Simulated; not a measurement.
# Co2CuS4 (Fd-3m): from the first guess to the electronic structure

Task: find the zero-pressure cell of Co2CuS4 (Fd-3m) and describe its electrons.

Method: DFT PBE+U (U_eff = 3.3 eV on Co 3d), scalar-relativistic, plane waves, PAW.

## (1) The system as given

The structure is cubic, space group Fd-3m (No. 227). Conventional cell: a = 9.464 Å, b = 9.464 Å, c = 9.464 Å, α = 90.00°, β = 90.00°, γ = 90.00°. Co (site symmetry -3m) has 6 S at 2.30 Å as nearest neighbours. Cu (site symmetry -43m) is surrounded by 4 S at 2.16 Å. S (site symmetry 3m) is surrounded by 1 Cu at 2.16 Å and 3 Co at 2.30 Å.

Coordinates:

```
Co Cu S
1.0
     0.00000    4.73200    4.73200
     4.73200    0.00000    4.73200
     4.73200    4.73200    0.00000
Co Cu S
4 2 8
Direct
  0.12500 0.12500 0.12500
  0.62500 0.12500 0.12500
  0.12500 0.12500 0.62500
  0.12500 0.62500 0.12500
  0.75000 0.75000 0.75000
  0.50000 0.50000 0.50000
  0.88200 0.88200 0.88200
  0.89600 0.36800 0.36800
  0.88200 0.88200 0.35400
  0.36800 0.89600 0.36800
  0.35400 0.88200 0.88200
  0.36800 0.36800 0.36800
  0.88200 0.35400 0.88200
  0.36800 0.36800 0.89600
```

The moments start at Co 4.00; Cu 1.00 μB.

## (2) Seeding the open shells on a coarse mesh

input.yaml reads:

```yaml
crystal:
  lattice:
    - [0.0, 4.732, 4.732]
    - [4.732, 0.0, 4.732]
    - [4.732, 4.732, 0.0]
  atoms:
    - { symbol: Co, position: [0.125, 0.125, 0.125], spin: 4.0 }
    - { symbol: Co, position: [0.625, 0.125, 0.125], spin: 4.0 }
    - { symbol: Co, position: [0.125, 0.125, 0.625], spin: 4.0 }
    - { symbol: Co, position: [0.125, 0.625, 0.125], spin: 4.0 }
    - { symbol: Cu, position: [0.75, 0.75, 0.75], spin: 1.0 }
    - { symbol: Cu, position: [0.5, 0.5, 0.5], spin: 1.0 }
    - { symbol: S, position: [0.882, 0.882, 0.882] }
    - { symbol: S, position: [0.896, 0.368, 0.368] }
    - { symbol: S, position: [0.882, 0.882, 0.354] }
    - { symbol: S, position: [0.368, 0.896, 0.368] }
    - { symbol: S, position: [0.354, 0.882, 0.882] }
    - { symbol: S, position: [0.368, 0.368, 0.368] }
    - { symbol: S, position: [0.882, 0.354, 0.882] }
    - { symbol: S, position: [0.368, 0.368, 0.896] }
basis:
  ecutwfc: 420
  ecutrho_ratio: 4
kpoints:
  mp_grid: { grid: [3, 3, 3] }
hamiltonian:
  xc: pbe
  hubbard: { sites: [{ species: Co, l: d, u_eff: 3.3 }] }
scf:
  occupations: { method: gaussian, width: 0.05 }
output:
  forces: true
  stress: true
  eigenvalues: true
  populations: true
  hubbard: { sites: [{ species: Co, l: d }] }
magnetization:
  spin_polarized: true
```

Launch:

```
dft run input.yaml --threads 8 --pin off --max-ram 22528MiB --backend cpu --events-out ev --progress --plain --runs-dir out
```

The program printed, cut to the lines that bear on the results:

```text
Warning: where an SCF of this run starts from atoms to list the orders of its open shells, Co (sites 0, 1, 2, 3, from 0) starts with 3.00 μB on its 3d shell, in the place of the 4.00 μB that the deck gives it: its open shells can hold no more by Hund's first rule. To start from spheres of [...]
Warning: RAYON_NUM_THREADS=8 ignored (pool sized by the plan → 8); use --threads N
Co: projections on atomic orbitals take those of the free atom [Ne] 3s2 3p6 3d7 4s2, of charge +0.00 (hamiltonian.pseudopotentials.projection_atoms); the dataset's partial waves leave at most 1.4e-6 of an orbital's norm unspanned inside its sphere
Cu: projections on atomic orbitals take those of the free atom [Ne] 3s2 3p6 3d10 4s1, of charge +0.00 (hamiltonian.pseudopotentials.projection_atoms); the dataset's partial waves leave at most 2.0e-6 of an orbital's norm unspanned inside its sphere
[...]
WARN: the starting moments were not kept: the SCF closed with an absolute magnetisation of 2.0e-5 μB, where they sum to 18 μB in size (6 sites). That is at most 0.1 of that sum. Measured as dr2_m measures the in/out step, that magnetisation stands 7.2e-11 eV from none, at or under the [...]
  Co1 d_3D: site group D3d (-3m)
  Co1 d_3D up     Tr n = 3.8952  λ = 0.490 0.490 0.971 0.973 0.973  [2× z2 0.50 (Eg 1.00) Eg(1.00) | xz 0.33 (T2g 1.00) A1g(1.00) | 2× xz 0.33 (T2g 1.00) Eg(1.00)]
  Co1 d_3D dn     Tr n = 3.8952  λ = 0.490 0.490 0.971 0.973 0.973  [2× z2 0.50 (Eg 1.00) Eg(1.00) | xz 0.33 (T2g 1.00) A1g(1.00) | 2× xz 0.33 (T2g 1.00) Eg(1.00)]
  Co2 d_3D: site group D3d (-3m)
  Co2 d_3D up     Tr n = 3.8952  λ = 0.490 0.490 0.971 0.973 0.973  [2× z2 0.50 (Eg 1.00) Eg(1.00) | xz 0.33 (T2g 1.00) A1g(1.00) | 2× xz 0.33 (T2g 1.00) Eg(1.00)]
  Co2 d_3D dn     Tr n = 3.8952  λ = 0.490 0.490 0.971 0.973 0.973  [2× z2 0.50 (Eg 1.00) Eg(1.00) | xz 0.33 (T2g 1.00) A1g(1.00) | 2× xz 0.33 (T2g 1.00) Eg(1.00)]
  Co3 d_3D: site group D3d (-3m)
  Co3 d_3D up     Tr n = 3.8952  λ = 0.490 0.490 0.971 0.973 0.973  [2× z2 0.50 (Eg 1.00) Eg(1.00) | xz 0.33 (T2g 1.00) A1g(1.00) | 2× xz 0.33 (T2g 1.00) Eg(1.00)]
  Co3 d_3D dn     Tr n = 3.8952  λ = 0.490 0.490 0.971 0.973 0.973  [2× z2 0.50 (Eg 1.00) Eg(1.00) | xz 0.33 (T2g 1.00) A1g(1.00) | 2× xz 0.33 (T2g 1.00) Eg(1.00)]
  Tr n, λ and their labels are of the run-group-symmetrised matrices; stabiliser: 96 of 96 elements of G0×{1,Θ} (closed), max defect 3.9e-6 at τ = 4.1e-4
```

Run time: 14 s. Hardware: 8 threads of Intel Xeon 6975P-C (Granite Rapids), shared host; peak memory 1.5 GiB.

Read off: volume 15.137 Å³/atom, pressure 0.17 GPa, no gap, no moment left.

## (3) The same volume on a finer mesh (PBE+U, 4×4×4 mesh)

input.yaml, as its differences from that of step 2:

```diff
@@ -24,3 +24,3 @@
 kpoints:
-  mp_grid: { grid: [3, 3, 3] }
+  mp_grid: { grid: [4, 4, 4] }
 hamiltonian:
@@ -30,2 +30,3 @@
   occupations: { method: gaussian, width: 0.05 }
+  lower_state_search: "off"
 output:
@@ -38 +39,7 @@
   spin_polarized: true
+checkpoint:
+  read: start.run
+  write: ck
+  compress: false
+  write_wavefunctions: false
+  write_every: 100000
```

start.run holds the state that an earlier run reached from these same starting moments.

Launch:

```
dft run input.yaml --threads 8 --pin off --max-ram 22528MiB --backend cpu --events-out ev --progress --plain --runs-dir out
```

The program printed, cut to the lines that bear on the results:

```text
Warning: RAYON_NUM_THREADS=8 ignored (pool sized by the plan → 8); use --threads N
Co: projections on atomic orbitals take those of the free atom [Ne] 3s2 3p6 3d7 4s2, of charge +0.00 (hamiltonian.pseudopotentials.projection_atoms); the dataset's partial waves leave at most 1.4e-6 of an orbital's norm unspanned inside its sphere
Cu: projections on atomic orbitals take those of the free atom [Ne] 3s2 3p6 3d10 4s1, of charge +0.00 (hamiltonian.pseudopotentials.projection_atoms); the dataset's partial waves leave at most 2.0e-6 of an orbital's norm unspanned inside its sphere
[...]
WARN: the starting moments were not kept: the SCF closed with an absolute magnetisation of 8.0e-6 μB, where they sum to 18 μB in size (6 sites). That is at most 0.1 of that sum. Measured as dr2_m measures the in/out step, that magnetisation stands 1.0e-11 eV from none, at or under the [...]
  Co2 d_3D: site group D3d (-3m)
  Co2 d_3D up     Tr n = 3.8957  λ = 0.494 0.494 0.968 0.970 0.970  [2× z2 0.50 (Eg 1.00) Eg(1.00) | 3× xz 0.33 (T2g 1.00) Eg(0.67)]
  Co2 d_3D dn     Tr n = 3.8957  λ = 0.494 0.494 0.968 0.970 0.970  [2× z2 0.50 (Eg 1.00) Eg(1.00) | 3× xz 0.33 (T2g 1.00) Eg(0.67)]
  Co3 d_3D: site group D3d (-3m)
  Co3 d_3D up     Tr n = 3.8957  λ = 0.494 0.494 0.968 0.970 0.970  [2× z2 0.50 (Eg 1.00) Eg(1.00) | 3× xz 0.33 (T2g 1.00) Eg(0.67)]
  Co3 d_3D dn     Tr n = 3.8957  λ = 0.494 0.494 0.968 0.970 0.970  [2× z2 0.50 (Eg 1.00) Eg(1.00) | 3× xz 0.33 (T2g 1.00) Eg(0.67)]
  Tr n, λ and their labels are of the run-group-symmetrised matrices; stabiliser: 96 of 96 elements of G0×{1,Θ} (closed), max defect 1.3e-6 at τ = 4.9e-4
```

Run time: 2.9 s. Hardware: 8 threads of Intel Xeon 6975P-C (Granite Rapids), shared host; peak memory 1.3 GiB.

In short: volume 15.137 Å³/atom, pressure 0.13 GPa, no gap, no moment left.

[end of part 1 of 4]
